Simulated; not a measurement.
# RuPt3: a trial structure relaxed, part 2 of 3

Aim: relax a trial structure of RuPt3 and see where it ends.

DFT PBE, scalar-relativistic, plane waves, PAW. Earlier steps stand in the parts before.

### 6 Final relaxation

The end of the coarse run is made exact in the group found at a tolerance of 0.06 Å and reduced to its primitive cell.

Contents of input.yaml:

```yaml
crystal:
  lattice:
    - [5.2251225915, 0.0, 0.0]
    - [-2.6125612958, 4.5250889022, 0.0]
    - [0.0, 0.0, 5.344504754]
  atoms:
    - { symbol: Ru, position: [0.0, 0.0, 0.5] }
    - { symbol: Ru, position: [0.0, 0.0, 0.0] }
    - { symbol: Pt, position: [0.0, 0.4526471424, 0.25] }
    - { symbol: Pt, position: [0.5473528576, 0.0, 0.75] }
    - { symbol: Pt, position: [0.4526471424, 0.4526471424, 0.75] }
    - { symbol: Pt, position: [0.5473528576, 0.5473528576, 0.25] }
    - { symbol: Pt, position: [0.0, 0.5473528576, 0.75] }
    - { symbol: Pt, position: [0.4526471424, 0.0, 0.25] }
basis:
  ecutwfc: 420
kpoints:
  mp_grid: { grid: [12, 12, 8] }
hamiltonian:
  xc: pbe
scf:
  occupations: { method: gaussian, width: 0.1 }
output:
  forces: true
  stress: true
  eigenvalues: true
relax:
  adjacent_minimum: "off"
  f_tol: 0.01
  max_steps: 80
  cell: { stress_tol: 0.05 }
```

Run with:

```
dft run input.yaml --threads 1 --pin off --max-ram 2560MiB --backend cpu --events-out ev --progress --plain --runs-dir out
```

The log of the run:

```text
Warning: RAYON_NUM_THREADS=1 ignored (pool sized by the plan → 1); use --threads N
Engine: dft, x86_64-unknown-linux-gnu
Pseudopotentials: kind: paw
Pseudopotential: Ru, paw, valence charge 16, recommended cutoff 420 eV (normal), Ru.paw
Pseudopotential: Pt, paw, valence charge 18, recommended cutoff 420 eV (normal), Pt.paw
Functional definition: PBE
  parameter kappa = 0.804
  parameter beta = 0.06672455060314922
  exchange = pbe_x(kappa = kappa, mu = beta*pi^2/3)
  correlation = pbe_c(beta = beta)
Crystal: 8 atoms, lattice volume = 126.366 Å³
Basis set: ecut = 420 eV, 2495 PW (Γ), exchange–correlation on 72×72×72 points (8 copies of the dense FFT grid, shifted against one another)
Bands: 84, of which v1, the nominal top of the filled ones, is band 70 counted from 1 (69 counted from 0)
Symmetry: 24 space group operations
Space group: P63/mcm (ITA 193), of the structure as read, at distance tolerance 5.0e-5 Å
k-points: 95 of 1152
Non-local potential: Ru, projectors of the file, l = 0: 3, l = 1: 2, l = 2: 2, l = 3: 1
Non-local potential: Pt, projectors of the file, l = 0: 3, l = 1: 2, l = 2: 2, l = 3: 1
PAW form: soft (Blöchl's): semilocal exchange-correlation on the pseudo side does not see the compensation charge
PAW one-centre angular grid: Ru, 590 points (default); XC on 64 Gauss nodes
PAW one-centre angular grid: Pt, 590 points (default); XC on 64 Gauss nodes
Initial density: superposition of atomic densities (neutral atoms: chi_scale 0, normalization atom), corrected by the library's trained network
Initial wavefunctions: pseudopotential atomic-orbital guess
Functional: x = pbe(κ = 0.804, μ = 0.2195149727645171), c = pbe(β = 0.06672455060314922)
SCF iter   1: F=—  HF=-86893.835864 eV  |F-HF|=—  |Δ(HF+E_count)|=         —  Δρ=1.93e-2  dr2=8.02e-1  ethr=1.77e-3  ⟨swp⟩=5.0  Hψ=25654  notcnv=0  defer=158
preconditioner: auto → Kerker (q_TF=auto, 2.775 Å⁻¹)  [metal: Δε(μ)=0.009 eV  Ē_g=7.005 eV  σ=0.100 eV  W_gap=0.05  n_scr=52 (ndim 8)  ℏωp=28.8 eV  f_vac=0.000  D(μ)=8.85/eV (n_scr^D=84)]
SCF iter   2: F=—  HF=-86893.798758 eV  |F-HF|=—  |Δ(HF+E_count)|=   3.71e-2  Δρ=9.05e-3  dr2=2.04e-1  ethr=5.73e-4  ⟨swp⟩=1.0  Hψ=9215  notcnv=0  defer=165
SCF iter   3: F=—  HF=-86893.786029 eV  |F-HF|=—  |Δ(HF+E_count)|=   1.27e-2  Δρ=1.28e-3  dr2=3.44e-3  ethr=1.46e-4  ⟨swp⟩=1.0  Hψ=7448  notcnv=0  defer=165
SCF iter   4: F=—  HF=-86893.785546 eV  |F-HF|=—  |Δ(HF+E_count)|=   4.83e-4  Δρ=2.99e-4  dr2=3.12e-4  ethr=2.45e-6  ⟨swp⟩=2.4  Hψ=11804  notcnv=0  defer=165
SCF iter   5: F=—  HF=-86893.785516 eV  |F-HF|=—  |Δ(HF+E_count)|=   3.01e-5  Δρ=9.53e-5  dr2=1.04e-5  ethr=2.23e-7  ⟨swp⟩=1.5  Hψ=7638  notcnv=0  defer=165
SCF iter   6: F=—  HF=-86893.785454 eV  |F-HF|=—  |Δ(HF+E_count)|=   6.12e-5  Δρ=2.55e-5  dr2=1.05e-6  ethr=7.46e-9  ⟨swp⟩=2.1  Hψ=12610  notcnv=0  defer=165
SCF iter   7: F=-86893.785454 eV  HF=-86893.785454 eV  |F-HF|=1.61e-8  |Δ(HF+E_count)|=   6.44e-8  Δρ=7.32e-6  dr2=6.86e-8  ethr=7.14e-11  ⟨swp⟩=7.4  Hψ=32696  notcnv=0
SCF 1 converged in 7 iterations: F = -86893.785454 eV  dr2 = 6.86e-8
relax step   1: F+E_penalty+E_count = -86893.78545426 eV  Δ(F+E_penalty+E_count) = +0.000e0 eV  max|allowed force component| = 6.287e-2 eV/Å  Δτ_max = 0.0000 Å  P = +0.199 GPa  Ω = 126.366 Å³  (7 SCF iters, dr2 threshold 1.00e-7 eV, accepted)
Crystal: 8 atoms, lattice volume = 126.572 Å³
Initial density: handed on by an earlier stage of this run
Initial wavefunctions: those handed on with the density
iter 1 solved again at ethr=3.34e-6 eV; its pass at ethr=3.10e-3 eV (dr2=4.68e-3 eV) is discarded
SCF iter   1: F=—  HF=-86893.788110 eV  |F-HF|=—  |Δ(HF+E_count)|=         —  Δρ=2.05e-3  dr2=4.74e-3  ethr=3.34e-6  ⟨swp⟩=1.9  Hψ=25751  notcnv=0
preconditioner: auto → Kerker (q_TF=auto, 2.775 Å⁻¹)  [metal: Δε(μ)=0.008 eV  Ē_g=7.015 eV  σ=0.100 eV  W_gap=0.04  n_scr=52 (ndim 8)  ℏωp=28.8 eV  f_vac=0.000  D(μ)=10.09/eV (n_scr^D=120)]
SCF iter   2: F=—  HF=-86893.787790 eV  |F-HF|=—  |Δ(HF+E_count)|=   3.20e-4  Δρ=1.08e-3  dr2=1.39e-3  ethr=3.34e-6  ⟨swp⟩=1.0  Hψ=7980  notcnv=0
SCF iter   3: F=—  HF=-86893.787641 eV  |F-HF|=—  |Δ(HF+E_count)|=   1.49e-4  Δρ=1.15e-4  dr2=2.54e-5  ethr=9.90e-7  ⟨swp⟩=1.0  Hψ=7980  notcnv=0
SCF iter   4: F=—  HF=-86893.787593 eV  |F-HF|=—  |Δ(HF+E_count)|=   4.72e-5  Δρ=2.83e-5  dr2=1.85e-6  ethr=1.82e-8  ⟨swp⟩=2.2  Hψ=13806  notcnv=0
SCF iter   5: F=—  HF=-86893.787593 eV  |F-HF|=—  |Δ(HF+E_count)|=   3.14e-7  Δρ=9.87e-6  dr2=2.50e-7  ethr=1.32e-9  ⟨swp⟩=2.0  Hψ=11242  notcnv=0
SCF iter   6: F=-86893.787593 eV  HF=-86893.787593 eV  |F-HF|=2.02e-9  |Δ(HF+E_count)|=   2.24e-8  Δρ=2.84e-6  dr2=8.13e-9  ethr=1.76e-10  ⟨swp⟩=3.1  Hψ=21218  notcnv=0
SCF 2 converged in 6 iterations: F = -86893.787593 eV  dr2 = 8.13e-9
relax step   2: F+E_penalty+E_count = -86893.78759292 eV  Δ(F+E_penalty+E_count) = -2.139e-3 eV  max|allowed force component| = 2.102e-2 eV/Å  Δτ_max = 0.0094 Å  P = -0.274 GPa  Ω = 126.572 Å³  energy of the carried Pulay correction = -9.600e-5 eV  (6 SCF iters, dr2 threshold 2.47e-7 eV, accepted)
Crystal: 8 atoms, lattice volume = 126.090 Å³
iter 1 solved again at ethr=9.24e-7 eV; its pass at ethr=3.10e-3 eV (dr2=1.29e-3 eV) is discarded
SCF iter   1: F=—  HF=-86893.788374 eV  |F-HF|=—  |Δ(HF+E_count)|=         —  Δρ=1.80e-3  dr2=1.34e-3  ethr=9.24e-7  ⟨swp⟩=2.0  Hψ=30675  notcnv=0
preconditioner: auto → Kerker (q_TF=auto, 2.776 Å⁻¹)  [metal: Δε(μ)=0.007 eV  Ē_g=7.045 eV  σ=0.100 eV  W_gap=0.04  n_scr=52 (ndim 8)  ℏωp=28.8 eV  f_vac=0.000  D(μ)=10.17/eV (n_scr^D=120)]
SCF iter   2: F=—  HF=-86893.788190 eV  |F-HF|=—  |Δ(HF+E_count)|=   1.84e-4  Δρ=9.81e-4  dr2=4.40e-4  ethr=9.24e-7  ⟨swp⟩=1.0  Hψ=7980  notcnv=0
SCF iter   3: F=—  HF=-86893.788049 eV  |F-HF|=—  |Δ(HF+E_count)|=   1.41e-4  Δρ=7.18e-5  dr2=5.84e-6  ethr=3.14e-7  ⟨swp⟩=2.4  Hψ=11490  notcnv=0
iter 4 did not close the SCF: its close was put off for the readings that it lacked (scf_convergence_deferred on its scf_iter line)
SCF iter   4: F=-86893.788048 eV  HF=-86893.788049 eV  |F-HF|=2.28e-7  |Δ(HF+E_count)|=   6.32e-7  Δρ=2.05e-5  dr2=5.31e-7  ethr=4.17e-9  ⟨swp⟩=2.0  Hψ=12601  notcnv=0
iter 5 did not close the SCF: its close was put off for the readings that it lacked (scf_convergence_deferred on its scf_iter line)
SCF iter   5: F=-86893.788049 eV  HF=-86893.788049 eV  |F-HF|=4.73e-8  |Δ(HF+E_count)|=   1.83e-8  Δρ=5.07e-6  dr2=7.19e-8  ethr=3.80e-10  ⟨swp⟩=1.0  Hψ=8113  notcnv=0
SCF iter   6: F=-86893.788049 eV  HF=-86893.788049 eV  |F-HF|=2.04e-9  |Δ(HF+E_count)|=   5.85e-9  Δρ=1.81e-6  dr2=4.90e-9  ethr=5.14e-11  ⟨swp⟩=2.0  Hψ=22283  notcnv=0
SCF 3 converged in 6 iterations: F = -86893.788049 eV  dr2 = 4.90e-9
relax step   3: F+E_penalty+E_count = -86893.78804862 eV  Δ(F+E_penalty+E_count) = -4.557e-4 eV  max|allowed force component| = 1.341e-3 eV/Å  Δτ_max = 0.0095 Å  P = +0.556 GPa  Ω = 126.090 Å³  energy of the carried Pulay correction = +1.292e-4 eV  (6 SCF iters, dr2 threshold 5.36e-7 eV, accepted)
Crystal: 8 atoms, lattice volume = 126.367 Å³
iter 1 solved again at ethr=1.25e-7 eV; its pass at ethr=3.10e-3 eV (dr2=1.74e-4 eV) is discarded
SCF iter   1: F=—  HF=-86893.788507 eV  |F-HF|=—  |Δ(HF+E_count)|=         —  Δρ=4.04e-4  dr2=1.97e-4  ethr=1.25e-7  ⟨swp⟩=2.1  Hψ=30812  notcnv=0
preconditioner: auto → Kerker (q_TF=auto, 2.775 Å⁻¹)  [metal: Δε(μ)=0.011 eV  Ē_g=7.027 eV  σ=0.100 eV  W_gap=0.06  n_scr=52 (ndim 8)  ℏωp=28.8 eV  f_vac=0.000  D(μ)=10.17/eV (n_scr^D=120)]
SCF iter   2: F=—  HF=-86893.788441 eV  |F-HF|=—  |Δ(HF+E_count)|=   6.68e-5  Δρ=2.18e-4  dr2=5.61e-5  ethr=1.25e-7  ⟨swp⟩=1.0  Hψ=7980  notcnv=0
iter 3 did not close the SCF: its close was put off for the readings that it lacked (scf_convergence_deferred on its scf_iter line)
SCF iter   3: F=-86893.788433 eV  HF=-86893.788434 eV  |F-HF|=3.92e-7  |Δ(HF+E_count)|=   7.02e-6  Δρ=2.26e-5  dr2=7.22e-7  ethr=4.01e-8  ⟨swp⟩=1.1  Hψ=7990  notcnv=0
iter 4 did not close the SCF: its close was put off for the readings that it lacked (scf_convergence_deferred on its scf_iter line)
SCF iter   4: F=-86893.788433 eV  HF=-86893.788433 eV  |F-HF|=1.56e-8  |Δ(HF+E_count)|=   1.61e-7  Δρ=5.98e-6  dr2=4.26e-8  ethr=5.16e-10  ⟨swp⟩=2.0  Hψ=11688  notcnv=0
iter 5 did not close the SCF: its close was put off for the readings that it lacked (scf_convergence_deferred on its scf_iter line)
SCF iter   5: F=-86893.788433 eV  HF=-86893.788433 eV  |F-HF|=5.09e-10  |Δ(HF+E_count)|=   1.14e-9  Δρ=1.25e-6  dr2=1.43e-9  ethr=3.04e-11  ⟨swp⟩=2.0  Hψ=13375  notcnv=0
SCF iter   6: F=-86893.788433 eV  HF=-86893.788433 eV  |F-HF|=2.91e-11  |Δ(HF+E_count)|=  1.16e-10  Δρ=3.36e-7  dr2=1.11e-10  ethr=1.02e-12  ⟨swp⟩=1.0  Hψ=22678  notcnv=0
SCF 4 converged in 6 iterations: F = -86893.788433 eV  dr2 = 1.11e-10
relax step   4: F+E_penalty+E_count = -86893.78843337 eV  Δ(F+E_penalty+E_count) = -3.847e-4 eV  max|allowed force component| = 4.672e-4 eV/Å  Δτ_max = 0.0017 Å  P = +0.031 GPa  Ω = 126.367 Å³  energy of the carried Pulay correction = -4.218e-7 eV  (6 SCF iters, dr2 threshold 8.00e-7 eV, accepted)
Initial wavefunctions: pseudopotential atomic-orbital guess (no wavefunctions were taken with the density)
iter 1 solved again at ethr=7.70e-8 eV; its pass at ethr=3.10e-3 eV (dr2=1.08e-4 eV) is discarded
SCF iter   1: F=—  HF=-86893.788481 eV  |F-HF|=—  |Δ(HF+E_count)|=         —  Δρ=1.59e-5  dr2=7.40e-9  ethr=7.70e-8  ⟨swp⟩=3.0  Hψ=47149  notcnv=0
eigensolver tolerance schedule: the retry pair's looser diagonalisation over-reported the residual by 14580.66 of it (diagonalisation noise at 0.57 of the residual, at the tolerance the schedule requests for it); recorded, not acted on — ethr = c·dr2/N_el stays at c = 1.0e-1
preconditioner: auto → Kerker (q_TF=auto, 2.775 Å⁻¹)  [metal: Δε(μ)=0.011 eV  Ē_g=7.027 eV  σ=0.100 eV  W_gap=0.06  n_scr=52 (ndim 8)  ℏωp=28.8 eV  f_vac=0.000  D(μ)=10.15/eV (n_scr^D=120)]
SCF iter   2: F=—  HF=-86893.788431 eV  |F-HF|=—  |Δ(HF+E_count)|=   4.95e-5  Δρ=8.11e-6  dr2=2.05e-9  ethr=5.28e-12  ⟨swp⟩=3.0  Hψ=18130  notcnv=0
SCF iter   3: F=—  HF=-86893.788431 eV  |F-HF|=—  |Δ(HF+E_count)|=   1.79e-7  Δρ=1.39e-6  dr2=1.05e-10  ethr=1.46e-12  ⟨swp⟩=1.0  Hψ=7980  notcnv=0
iter 4 did not close the SCF: its close was put off for the readings that it lacked (scf_convergence_deferred on its scf_iter line)
SCF iter   4: F=-86893.788431 eV  HF=-86893.788431 eV  |F-HF|=1.46e-11  |Δ(HF+E_count)|=   5.14e-9  Δρ=1.80e-7  dr2=1.45e-11  ethr=1.00e-12  ⟨swp⟩=1.0  Hψ=7980  notcnv=0
iter 5 did not close the SCF: its close was put off for the readings that it lacked (scf_convergence_deferred on its scf_iter line)
SCF iter   5: F=-86893.788431 eV  HF=-86893.788431 eV  |F-HF|=1.46e-11  |Δ(HF+E_count)|=    0.00e0  Δρ=3.04e-8  dr2=1.23e-12  ethr=1.00e-12  ⟨swp⟩=1.0  Hψ=7980  notcnv=0
iter 6 did not close the SCF: its close was put off for the readings that it lacked (scf_convergence_deferred on its scf_iter line)
SCF iter   6: F=-86893.788431 eV  HF=-86893.788431 eV  |F-HF|=1.46e-11  |Δ(HF+E_count)|=    0.00e0  Δρ=1.03e-8  dr2=6.51e-14  ethr=1.00e-12  ⟨swp⟩=1.0  Hψ=7980  notcnv=0
iter 7 did not close the SCF: its close was put off for the readings that it lacked (scf_convergence_deferred on its scf_iter line)
SCF iter   7: F=-86893.788431 eV  HF=-86893.788431 eV  |F-HF|=1.46e-11  |Δ(HF+E_count)|=  1.46e-11  Δρ=6.66e-9  dr2=2.12e-14  ethr=1.00e-12  ⟨swp⟩=1.0  Hψ=7980  notcnv=0
SCF iter   8: F=-86893.788431 eV  HF=-86893.788431 eV  |F-HF|=1.46e-11  |Δ(HF+E_count)|=  2.91e-11  Δρ=2.94e-9  dr2=3.10e-15  ethr=1.00e-12  ⟨swp⟩=2.0  Hψ=17765  notcnv=0
SCF 5 converged in 8 iterations: F = -86893.788431 eV  dr2 = 3.10e-15
relax step   5: F+E_penalty+E_count = -86893.78843133 eV  Δ(F+E_penalty+E_count) = +2.041e-6 eV  max|allowed force component| = 4.668e-4 eV/Å  Δτ_max = 0.0000 Å  P = +0.031 GPa  Ω = 126.367 Å³  stress off target by 4.87e-2 GPa  SCF on the basis re-selected at this cell (its energy is not comparable with the rows above)  (8 SCF iters)
basis re-selected at this cell: Δ(F+E_penalty+E_count) = +2.041e-6 eV, ΔP = +0.000 GPa vs the last step (what re-selecting the basis moved, of the pressure what is left beyond the Pulay correction that the steps carried, after the strain that the cell walked since its last selection, with what the two solves' SCF thresholds leave and, on support functions, any second-order correction that the steps lacked; it is no measure of the basis error at this ecutwfc). This SCF's stress stands 4.87e-2 GPa from its target on what of the cell is left free (relax.cell.stress_tol is 5.00e-2 GPa) and its largest allowed force component is 4.67e-4 eV/Å (relax.f_tol is 1.00e-2 eV/Å): within both
SCF converged after 8 iterations
Free energy (F): -86893.788431 eV
Harris-Foulkes:  -86893.788431 eV  (|F-HF|=1.46e-11)
Internal energy: -86893.737687 eV  (E = F + TS)
E sigma→0 (E₀):  -86893.763059 eV
Entropy (-TS):   -0.050744 eV (-6.343 meV/atom)
Fermi energy:    21.403870 eV
--- Per-component energies (eV) ---
  E_band       = -1140.311355
  E_kinetic    = 4849.670819
  E_local      = -12194.130684  (includes V_loc(G=0)·N_el)
  E_nonlocal   = 1885.158203
  E_hartree    = 4394.408341
  E_xc         = -1949.746547
  E_vxc        = -2292.602174  (∫ρ·V_xc dr)
  E_paw        = -63646.348607  (= ΣΔE_a)
  E_vpaw       = -2177.224970  (= ΣTr[D̂ρ^β])
  E_aug_tail   = 0.000770  (compensation charges beyond the density's cutoff)
  E_ewald      = -20232.749983
  E_smearing   = -0.050744  (= −TS)
  E_closure    = 0.000000  (closes the sum)
  Σ components = -86893.788431   (vs F -86893.788431, Δ=0.00e0)
--- Forces (eV/Å), atoms counted from 1 ---
  atom   1  Ru     0.00000000    -0.00000000     0.00000000
  atom   2  Ru    -0.00000000     0.00000000    -0.00000000
  atom   3  Pt    -0.00023341     0.00040428     0.00000000
  atom   4  Pt    -0.00046683    -0.00000000     0.00000000
  atom   5  Pt     0.00023341     0.00040428     0.00000000
  atom   6  Pt    -0.00023341    -0.00040428    -0.00000000
  atom   7  Pt     0.00023341    -0.00040428    -0.00000000
  atom   8  Pt     0.00046683     0.00000000     0.00000000
  max |Σ_I F_I| component: 1.02e-16 eV/Å
--- Stress (GPa, compression-positive) ---
        0.048738      -0.000000       0.000000
        0.000000       0.048738      -0.000000
        0.000000      -0.000000      -0.005002
  P = ⅓ Tr σ = 0.0308 GPa (0.308 kbar)
--- Band table (eV; the first three rows and the last of 95) ---
  k-point 0: bands = ["-77.0877", "-77.0722", "-77.0543", "-77.0543", "-77.0394", "-77.0394", "-51.3679", "-51.3058", "-31.6507", "-31.6133", "-31.5102", "-31.5102", "-31.4833", "-31.4833", "-31.3254", "-31.2630", "-31.2564", "-31.2564", "-31.2463", "-31.1220", "-31.1220", "-31.1004", "-31.1004", "-31.0111", "-30.9623", "-30.9623", "-21.7169", "-21.2911", "-21.2911", "-21.2342", "-21.2342", "-21.1455", "12.1823", "14.6429", "14.8769", "15.0419", "15.0419", "15.1348", "15.5348", "16.3162", "16.3162", "16.4220", "16.4220", "16.5548", "16.7103", "16.7103", "17.5019", "17.5019", "18.3906", "18.3906", "18.4775", "18.6910", "18.7241", "19.0630", "19.0650", "19.0650", "19.3326", "19.3326", "19.4927", "19.4927", "19.7304", "19.7304", "19.9051", "20.3891", "21.3367", "21.3551", "21.3551", "21.6916", "21.6916", "21.8932", "21.8932", "22.1584", "22.1584", "22.4526", "22.4526", "22.8822", "24.0755", "24.2377", "27.0068", "27.5787", "27.5787", "28.5153", "29.0114", "29.0114"]
  k-point 1: bands = ["-77.0871", "-77.0728", "-77.0537", "-77.0537", "-77.0400", "-77.0400", "-51.3656", "-51.3082", "-31.6493", "-31.6147", "-31.5096", "-31.5096", "-31.4846", "-31.4846", "-31.3155", "-31.2604", "-31.2474", "-31.2450", "-31.2450", "-31.1210", "-31.1210", "-31.1013", "-31.1013", "-31.0228", "-30.9734", "-30.9734", "-21.6958", "-21.2889", "-21.2889", "-21.2364", "-21.2364", "-21.1679", "12.2828", "14.5667", "14.9274", "15.1076", "15.1076", "15.2162", "15.6140", "16.2680", "16.2680", "16.3675", "16.3675", "16.4535", "16.9114", "16.9114", "17.5774", "17.5774", "18.2127", "18.2127", "18.3882", "18.5166", "18.5622", "19.1039", "19.1039", "19.1870", "19.2793", "19.2793", "19.5471", "19.5471", "19.7679", "19.7791", "19.7791", "20.6044", "20.9853", "20.9853", "21.3112", "21.3112", "21.3319", "21.8666", "21.8666", "22.3137", "22.3137", "22.9714", "22.9714", "23.0468", "23.2164", "25.3108", "26.8545", "27.5799", "27.5799", "28.4724", "28.6772", "28.6772"]
  k-point 2: bands = ["-77.0854", "-77.0745", "-77.0521", "-77.0521", "-77.0416", "-77.0416", "-51.3589", "-51.3149", "-31.6452", "-31.6188", "-31.5076", "-31.5076", "-31.4881", "-31.4881", "-31.2913", "-31.2505", "-31.2492", "-31.2129", "-31.2129", "-31.1184", "-31.1184", "-31.1040", "-31.1040", "-31.0559", "-31.0047", "-31.0047", "-21.6354", "-21.2828", "-21.2828", "-21.2426", "-21.2426", "-21.2315", "12.5702", "14.3393", "15.0689", "15.2871", "15.2871", "15.4577", "15.8510", "16.1974", "16.2200", "16.2200", "16.2868", "16.2868", "17.3288", "17.3288", "17.7214", "17.8071", "17.8071", "17.8187", "17.8187", "18.0910", "18.6620", "18.9815", "18.9815", "19.2225", "19.2225", "19.5203", "19.5886", "19.7433", "19.7433", "19.9147", "19.9147", "20.3031", "20.3031", "20.9193", "20.9791", "20.9791", "21.3164", "21.7942", "21.7942", "22.0395", "22.0395", "22.3389", "23.5277", "24.0833", "24.0833", "26.4256", "26.6886", "27.5857", "27.5857", "28.1860", "28.1860", "28.3635"]
  k-point 94: bands = ["-77.0634", "-77.0634", "-77.0634", "-77.0634", "-77.0468", "-77.0468", "-51.3370", "-51.3370", "-31.4663", "-31.4663", "-31.4663", "-31.4663", "-31.4406", "-31.4406", "-31.2881", "-31.2881", "-31.2881", "-31.2881", "-31.1716", "-31.1716", "-31.1365", "-31.1365", "-31.1365", "-31.1365", "-31.1077", "-31.1077", "-21.4344", "-21.4344", "-21.2639", "-21.2639", "-21.2639", "-21.2639", "15.3767", "15.3767", "15.3767", "15.3767", "15.9177", "15.9177", "16.2442", "16.2442", "16.2442", "16.2442", "17.0458", "17.0458", "17.1009", "17.1009", "17.1009", "17.1009", "17.5934", "17.5934", "17.8430", "17.8430", "17.8430", "17.8430", "19.3501", "19.3501", "19.3501", "19.3501", "19.3507", "19.3507", "19.8785", "19.8785", "19.8785", "19.8785", "19.9333", "19.9333", "20.3865", "20.3865", "20.9735", "20.9735", "20.9735", "20.9735", "21.4681", "21.4681", "22.4645", "22.4645", "22.4645", "22.4645", "28.3705", "28.3705", "29.7447", "29.7447", "29.7447", "29.7447"]
--- Relaxed structure (4 steps of the walk, 4 accepted, 1 SCFs on fresh bases) ---
  F+E_penalty+E_count = -86893.78843133 eV   max|allowed force component| = 4.668e-4 eV/Å   (the final SCF, on the basis selected at the relaxed cell)
  cell:  # Å, volume = 126.3671 Å³
    - [5.226110345354966, 2.8873142178120473e-11, 1.757584401518026e-20]
    - [-2.6130551727024875, 4.52594432204363, -8.787922007679318e-21]
    - [1.7977412060482738e-20, -5.743310489748722e-33, 5.342522875464933]
  atoms:
    - { symbol: Ru, position: [-1.0619225277935724e-19, -2.123845055566822e-19, 0.49999999999999994] }
    - { symbol: Ru, position: [-1.0619225277935726e-19, -2.123845055566822e-19, 1.154268662311188e-35] }
    - { symbol: Pt, position: [-5.551201121176305e-17, 0.45594075474736395, 0.24999999999999997] }
    - { symbol: Pt, position: [0.5440592452526358, -7.479921931714193e-20, 0.7499999999999999] }
    - { symbol: Pt, position: [0.45594075474736406, 0.455940754747364, 0.7499999999999999] }
    - { symbol: Pt, position: [0.5440592452526358, 0.5440592452526358, 0.24999999999999997] }
    - { symbol: Pt, position: [5.5508571289742183e-17, 0.5440592452526359, 0.7499999999999999] }
    - { symbol: Pt, position: [0.455940754747364, -3.499697915499107e-19, 0.24999999999999997] }
```

Wall time 2.2 min (1 thread of Intel Xeon 6975P-C (Granite Rapids), shared host); peak memory 0.95 GiB.

Step by step:

```csv
step,E - E(step 1) (eV/cell),largest force component (eV/Å),pressure (GPa),volume (Å³)
1,0.0000,0.0629,0.20,126.37
2,-0.0021,0.0210,-0.27,126.57
3,-0.0026,0.0013,0.56,126.09
4,-0.0030,0.0005,0.03,126.37
5,-0.0030,0.0005,0.03,126.37
```

Step 1 is the start. Step 5 repeats the geometry before it on a plane-wave basis chosen anew for that cell, so its energy need not be comparable with the rows above.

|  | before | after | change |
| --- | --- | --- | --- |
| a (Å) | 5.225 | 5.226 | 0.0 % |
| b (Å) | 5.225 | 5.226 | 0.0 % |
| c (Å) | 5.345 | 5.343 | 0.0 % |
| volume (Å³/atom) | 15.80 | 15.80 | 0.0 % |
| shortest distance (Å) | 2.647 | 2.643 | -0.2 % |
| space group (0.01 Å) | P6_3/mcm | P6_3/mcm | same |

Forces and stress were held to the start's 24 operations: a distortion of lower symmetry was not tested.

[end of part 2 of 3]
